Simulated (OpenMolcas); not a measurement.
# CH6FNSn (SMILES [CH3][SnH]([NH2])[F]), step by step, part 3 of 3

OpenMolcas 26.06.

## (6) An energy scan at MC-PDFT[tPBE](2,2)/ANO-RCC-VDZP (DKH2, RICD fitting) (run 5)

File step5.inp:

```
>>> COPY $CurrDir/step2.RasOrb $Project.RasOrb
>>> ForEach K in (1, 2, 3, 4, 5, 6, 7, 8, 9)

&GATEWAY
 COORD
 $CurrDir/point$K.xyz
 BASIS
 ANO-RCC-VDZP
 GROUP
 NoSym
 RICD

&SEWARD

&RASSCF
 FILEORB
 $Project.RasOrb
 SPIN
 1
 NACTEL
 2 0 0
 INACTIVE
 38
 RAS2
 2
 ORBLISTING
 Nothing
 ORBAPPEAR
 Compact

&MCPDFT
 KSDFT
 T:PBE
>>> EndDo
```

Command:

```sh
export MOLCAS_MEM=1860
pymolcas step5.inp > step5.log
```

Log:

```text
--- Start Module: gateway ---

                                              &GATEWAY

                       available to each process: 1.9 GB of memory, 1 thread

++    Symmetry information:
      ---------------------

                    Character Table for C1

                             E
                    a        1  x, y, xy, Rz, z, xz, Ry, yz, Rx, I
--

++    Basis set information:
      ----------------------

      Basis set label: C.ANO-RCC...3S2P1D.

      Electronic valence basis set:
      ------------------
      Associated Effective Charge   6.000000 au
      Associated Actual Charge      6.000000 au
      Nuclear Model: Point charge

      Shell  nPrim  nBasis  Cartesian Spherical Contaminant
         s      14       3        X
         p       9       2        X
         d       4       1                 X

      Basis set label: SN.ANO-RCC...6S5P3D1F.

      Electronic valence basis set:
      ------------------
      Associated Effective Charge  50.000000 au
      Associated Actual Charge     50.000000 au
      Nuclear Model: Point charge

      Shell  nPrim  nBasis  Cartesian Spherical Contaminant
         s      22       6        X
         p      19       5        X
         d      13       3                 X
         f       5       1                 X

      Basis set label: N.ANO-RCC...3S2P1D.

      Electronic valence basis set:
      ------------------
      Associated Effective Charge   7.000000 au
      Associated Actual Charge      7.000000 au
      Nuclear Model: Point charge

      Shell  nPrim  nBasis  Cartesian Spherical Contaminant
         s      14       3        X
         p       9       2        X
         d       4       1                 X

      Basis set label: F.ANO-RCC...3S2P1D.

      Electronic valence basis set:
      ------------------
      Associated Effective Charge   9.000000 au
      Associated Actual Charge      9.000000 au
      Nuclear Model: Point charge

      Shell  nPrim  nBasis  Cartesian Spherical Contaminant
         s      14       3        X
         p       9       2        X
         d       4       1                 X

      Basis set label: H.ANO-RCC...2S1P.

      Electronic valence basis set:
      ------------------
      Associated Effective Charge   1.000000 au
      Associated Actual Charge      1.000000 au
      Nuclear Model: Point charge

      Shell  nPrim  nBasis  Cartesian Spherical Contaminant
         s       8       2        X
         p       4       1        X
--

++    Molecular structure info:
      -------------------------

                    ************************************************
                    **** Cartesian Coordinates / bohr, angstrom ****
                    ************************************************

     Center  Label                x              y              z                     x              y              z
        1      C1              -1.853336       2.260817       0.266408             -0.980743       1.196373       0.140977
        2      SN2              0.056611      -0.783531      -1.506911              0.029957      -0.414627      -0.797423
        3      N3               2.956962      -2.032829       0.569142              1.564757      -1.075727       0.301177
[... 6 lines of this table left out ...]
       10      H10              4.580993      -2.461419      -0.329423              2.424157      -1.302527      -0.174323

                    ***************************************
                    *    InterNuclear Distances / bohr    *
                    ***************************************

               1 C1            2 SN2           3 N3            4 F4            5 H5            6 H6
    1 C1       0.000000
    2 SN2      4.007570        0.000000
    3 N3       6.454922        3.779257        0.000000
    4 F4       6.019063        3.649564        5.894171        0.000000
[... 5 lines of this table left out ...]
   10 H10      8.003444        4.967074        1.904884        7.134452        8.382065        8.372334

               7 H7            8 H8            9 H9           10 H10
    7 H7       0.000000
    8 H8       6.578699        0.000000
    9 H9       8.416333        7.017065        0.000000
   10 H10      9.662699        5.801753        3.124234        0.000000

                    *******************************************
                    *    InterNuclear Distances / angstrom    *
                    *******************************************

               1 C1            2 SN2           3 N3            4 F4            5 H5            6 H6
    1 C1       0.000000
    2 SN2      2.120715        0.000000
    3 N3       3.415798        1.999897        0.000000
    4 F4       3.185151        1.931266        3.119061        0.000000
[... 5 lines of this table left out ...]
   10 H10      4.235240        2.628462        1.008021        3.775389        4.435598        4.430448

               7 H7            8 H8            9 H9           10 H10
    7 H7       0.000000
    8 H8       3.481297        0.000000
    9 H9       4.453732        3.713271        0.000000
   10 H10      5.113280        3.070156        1.653274        0.000000

                    **************************************
                    *    Valence Bond Angles / degree    *
                    **************************************
                          Atom centers                 Phi
                      5 H5       1 C1       6 H6       109.41
                      5 H5       1 C1       7 H7       109.03
                      6 H6       1 C1       7 H7       109.46
                      9 H9       3 N3      10 H10      110.16
--

[... 144 lines left out ...]
      Convergence after 10 iterations
[... 12 lines left out ...]
      conf/sym  11     Coeff  Weight
[... 14 lines left out ...]
      RASSCF energy for state  1                  -6367.93511871
[... 42 lines left out ...]
      Dipole Moment (debye):
[... 131 lines left out ...]
      Wave function energy weight                0.00
[... 281 lines left out ...]
      Nuclear repulsion energy =  415.83111406
[... 90 lines left out ...]
      printout of CI-coefficients larger than  0.05 for root  1
[... 9 lines left out ...]
      *                                                    Final results                                                     *
[... 19 lines left out ...]
::    RASSCF root number  1 Total energy:  -6367.94660751
[... 105 lines left out ...]
      Spin density orbitals for root   1 are written to the SPDORB.1 file
[... 117 lines left out ...]
      Total MCPDFT energy for state   1                                 -6371.10415843
[... 299 lines left out ...]
      Convergence after  8 iterations
[... 12 lines left out ...]
      conf/sym  11     Coeff  Weight
[... 14 lines left out ...]
      RASSCF energy for state  1                  -6367.94177014
[... 42 lines left out ...]
      Dipole Moment (debye):
[... 131 lines left out ...]
      Wave function energy weight                0.00
[... 281 lines left out ...]
      Nuclear repulsion energy =  412.27497095
[... 90 lines left out ...]
      printout of CI-coefficients larger than  0.05 for root  1
[... 9 lines left out ...]
      *                                                    Final results                                                     *
[... 19 lines left out ...]
::    RASSCF root number  1 Total energy:  -6367.92179915
[... 105 lines left out ...]
      Spin density orbitals for root   1 are written to the SPDORB.1 file
[... 117 lines left out ...]
      Total MCPDFT energy for state   1                                 -6371.07858601
[... 299 lines left out ...]
      Convergence after 10 iterations
[... 12 lines left out ...]
      conf/sym  11     Coeff  Weight
[... 14 lines left out ...]
      RASSCF energy for state  1                  -6367.89071092
[... 42 lines left out ...]
      Dipole Moment (debye):
[... 131 lines left out ...]
      Wave function energy weight                0.00
[... 281 lines left out ...]
      Nuclear repulsion energy =  408.33165385
[... 90 lines left out ...]
      printout of CI-coefficients larger than  0.05 for root  1
[... 9 lines left out ...]
      *                                                    Final results                                                     *
[... 19 lines left out ...]
::    RASSCF root number  1 Total energy:  -6367.86025398
[... 104 lines left out ...]
      Spin density orbitals for root   1 are written to the SPDORB.1 file
[... 117 lines left out ...]
      Total MCPDFT energy for state   1                                 -6371.01343257
[... 299 lines left out ...]
      Convergence after 10 iterations
[... 12 lines left out ...]
      conf/sym  11     Coeff  Weight
[... 14 lines left out ...]
      RASSCF energy for state  1                  -6367.84084917
[... 42 lines left out ...]
      Dipole Moment (debye):
[... 130 lines left out ...]
      Wave function energy weight                0.00
[... 281 lines left out ...]
      Nuclear repulsion energy =  404.94921008
[... 90 lines left out ...]
      printout of CI-coefficients larger than  0.05 for root  1
[... 9 lines left out ...]
      *                                                    Final results                                                     *
[... 19 lines left out ...]
::    RASSCF root number  1 Total energy:  -6367.83288406
[... 104 lines left out ...]
      Spin density orbitals for root   1 are written to the SPDORB.1 file
[... 117 lines left out ...]
      Total MCPDFT energy for state   1                                 -6370.98133926
[... 299 lines left out ...]
      Convergence after  9 iterations
[... 12 lines left out ...]
      conf/sym  11     Coeff  Weight
[... 14 lines left out ...]
      RASSCF energy for state  1                  -6367.83111050
[... 42 lines left out ...]
      Dipole Moment (debye):
[... 47 lines left out ...]
      NBO located      0.999 non-bonded electrons on atom SN2
      NBO located      1.000 non-bonded electrons on atom SN2
      NBO located      1.000 non-bonded electrons on atom SN2
      NBO located      1.000 non-bonded electrons on atom SN2
      NBO located      1.000 non-bonded electrons on atom SN2
      NBO located      1.000 non-bonded electrons on atom SN2
      NBO located      1.000 non-bonded electrons on atom SN2
      NBO located      1.000 non-bonded electrons on atom SN2
      NBO located      1.000 non-bonded electrons on atom SN2
      NBO located      1.000 non-bonded electrons on atom SN2
      NBO located      1.000 non-bonded electrons on atom SN2
      NBO located      1.000 non-bonded electrons on atom SN2
      NBO located      1.000 non-bonded electrons on atom SN2
      NBO located      1.000 non-bonded electrons on atom SN2
      NBO located      1.000 non-bonded electrons on atom SN2
      NBO located      1.004 non-bonded electrons on atom N3
      NBO located      0.991 non-bonded electrons on atom N3
      NBO located      1.014 non-bonded electrons on atom F4
      NBO located      1.000 non-bonded electrons on atom F4
      NBO located      0.997 non-bonded electrons on atom F4
      The remaining   11.556 electrons are to be considered as diffuse
--

--

      Average orbitals are written to the RASORB file
      Natural orbitals for root   1 are written to the RASORB.1 file
      Spin density orbitals for root   1 are written to the SPDORB.1 file

--- Stop Module: rasscf /rc=_RC_ALL_IS_WELL_ ---
--- Module rasscf spent 9 seconds ---

--- Start Module: mcpdft ---

                                              &MCPDFT

                       available to each process: 1.9 GB of memory, 1 thread

 ###############################################################################
 ###    WARNING: Deprecation warning: KSDF should be replaced                ###
 ###    with FUNC keyword                                                    ###
 ###############################################################################

++    Wave function specifications:
      -----------------------------

      Number of closed shell electrons          76
      Number of electrons in active shells       2
      Max number of holes in RAS1 space          0
      Max nr of electrons in RAS3 space          0
      Number of inactive orbitals               38
      Number of active orbitals                  2
      Number of secondary orbitals              75
      Spin quantum number                      0.0
      State symmetry                             1
      Number of CSFs                             3
      Number of RASSCF root(s) available         1
--

++    Orbital specifications:
      -----------------------

      Symmetry species                           1
                                                 a
      Frozen orbitals                            0
      Inactive orbitals                         38
      Active orbitals                            2
      RAS1 orbitals                              0
      RAS2 orbitals                              2
      RAS3 orbitals                              0
      Secondary orbitals                        75
      Deleted orbitals                           0
      Number of basis functions                115
--

++    MCPDFT specifications:
      ----------------------

      Cholesky decomposition                     On
      Type of calculation                        MC-PDFT
      On-Top Functional                          T:PBE
      Exchange scaling factor                    1.00
      Correlation scaling factor                 1.00
      Wave function energy weight                0.00
--

      Numerical integration parameters
      --------------------------------
      Radial quadrature type:                         MHL
      Size of radial grid:                            75
      Lebedev angular grid:                           29
      Angular grid pruned with the crowding factor:  3.00E+00
                                 and fading factor:  6.00E+00
      Screening threshold for integral computation:   1.00E-11
      Radial quadrature accuracy:                     1.00E-25
      Maximum batch size:                             128
      AO values are stored on disk

++    DFT functional specifications:
      ------------------------------
      Using Libxc version: 6.2.2
      Please cite the following reference:
      S. Lehtola, C. Steigemann, M. J.T. Oliveira, and M. A.L. Marques.,  SoftwareX 7, 1–5 (2018) doi:10.1016/j.softx.2017.11.002

      * Perdew, Burke & Ernzerhof
        - J. P. Perdew, K. Burke, and M. Ernzerhof.,  Phys. Rev. Lett. 77, 3865 (1996) doi:10.1103/PhysRevLett.77.3865
        - J. P. Perdew, K. Burke, and M. Ernzerhof.,  Phys. Rev. Lett. 78, 1396 (1997) doi:10.1103/PhysRevLett.78.1396
      * Perdew, Burke & Ernzerhof
        - J. P. Perdew, K. Burke, and M. Ernzerhof.,  Phys. Rev. Lett. 77, 3865 (1996) doi:10.1103/PhysRevLett.77.3865
        - J. P. Perdew, K. Burke, and M. Ernzerhof.,  Phys. Rev. Lett. 78, 1396 (1997) doi:10.1103/PhysRevLett.78.1396
--
   File JOBOLD not found -- use JOBIPH.
      The MO-coefficients are taken from the file:
      JOBIPH
 Reference MC-SCF energies taken from JOBIPH

++    MC-PDFT RESULTS, STATE 0001
      ---------------------------

      MCSCF reference energy                                            -6367.83111050

      Integrated total density:                                                 78.000
      Integrated alpha density before functional transformation:                39.000
      Integrated  beta density before functional transformation:                39.000
      Integrated alpha density  after functional transformation:                39.989
      Integrated  beta density  after functional transformation:                38.011
      Integrated alpha tau     before functional transformation:                 0.000
      Integrated  beta tau     before functional transformation:                 0.000
      Integrated alpha tau      after functional transformation:                 0.000
      Integrated  beta tau      after functional transformation:                 0.000
      NOTE:
      Densities after transformation are intermediate quantities
      and should not be interpreted as real spin densities

      Exchange energy scaling factor                                          1.000000
      Correlation energy scaling factor                                       1.000000

      Integrated alpha exchange energy                                      -94.251989
      Integrated beta  exchange energy                                      -93.528016
      Integrated  correlation   energy                                       -3.565596

      Nuclear Repulsion energy                                            403.22835740
      CASSCF contribution energy                                        -6179.63443181
      On-top energy                                                      -191.34560117

      Total MCPDFT energy for state   1                                 -6370.98003298
--

::    MCPDFT root number  1 Total energy:  -6370.98003298

--- Stop Module: mcpdft /rc=_RC_ALL_IS_WELL_ ---
--- Module mcpdft spent 3 seconds ---

>>> END FOREACH

.##################.
.# Happy landing! #.
.##################.

    Timing: Wall=341.52 User=323.88 System=17.41
```

Wall time 5.7 min (1 thread of Intel Xeon Platinum 8259CL at 2.50GHz (Skylake/Cascade Lake), shared host); peak memory 0.37 GiB.

The scan, from its lowest point:

```
H8–Sn2 (Å)  energy (kJ/mol)
     1.534             26.7
     1.704              0.0
     1.875             13.9
     2.130             67.1
     2.471            151.2
     2.897            238.2
     3.409            298.3
     4.090            322.5
     5.113            325.9
```

## (7) Results

What follows sums up all 3 parts.

```
                                                         quantity           value
                               run 1, HF/ANO-RCC-MB: total energy  -6367.64218 Eh
                              run 1, HF/ANO-RCC-MB: dipole moment          4.25 D
                                run 1, HF/ANO-RCC-MB: HOMO energy       -11.24 eV
                                run 1, HF/ANO-RCC-MB: LUMO energy         4.68 eV
                              run 1, HF/ANO-RCC-MB: HOMO–LUMO gap        15.92 eV
                    run 2, CASSCF(2,2)/ANO-RCC-VDZP: total energy  -6367.94661 Eh
  run 2, CASSCF(2,2)/ANO-RCC-VDZP: dipole moment (CASSCF density)          4.78 D
       run 3, CASPT2(2,2)/ANO-RCC-VDZP: lowest energy of the scan  -6368.89499 Eh
    run 4, SC-NEVPT2(2,2)/ANO-RCC-VDZP: lowest energy of the scan  -6368.88916 Eh
run 5, MC-PDFT[tPBE](2,2)/ANO-RCC-VDZP: lowest energy of the scan  -6371.10416 Eh
```

Mulliken charges (run 1, HF/ANO-RCC-MB) run from -0.78 on N3 to +1.39 on Sn2; they depend strongly on the basis.
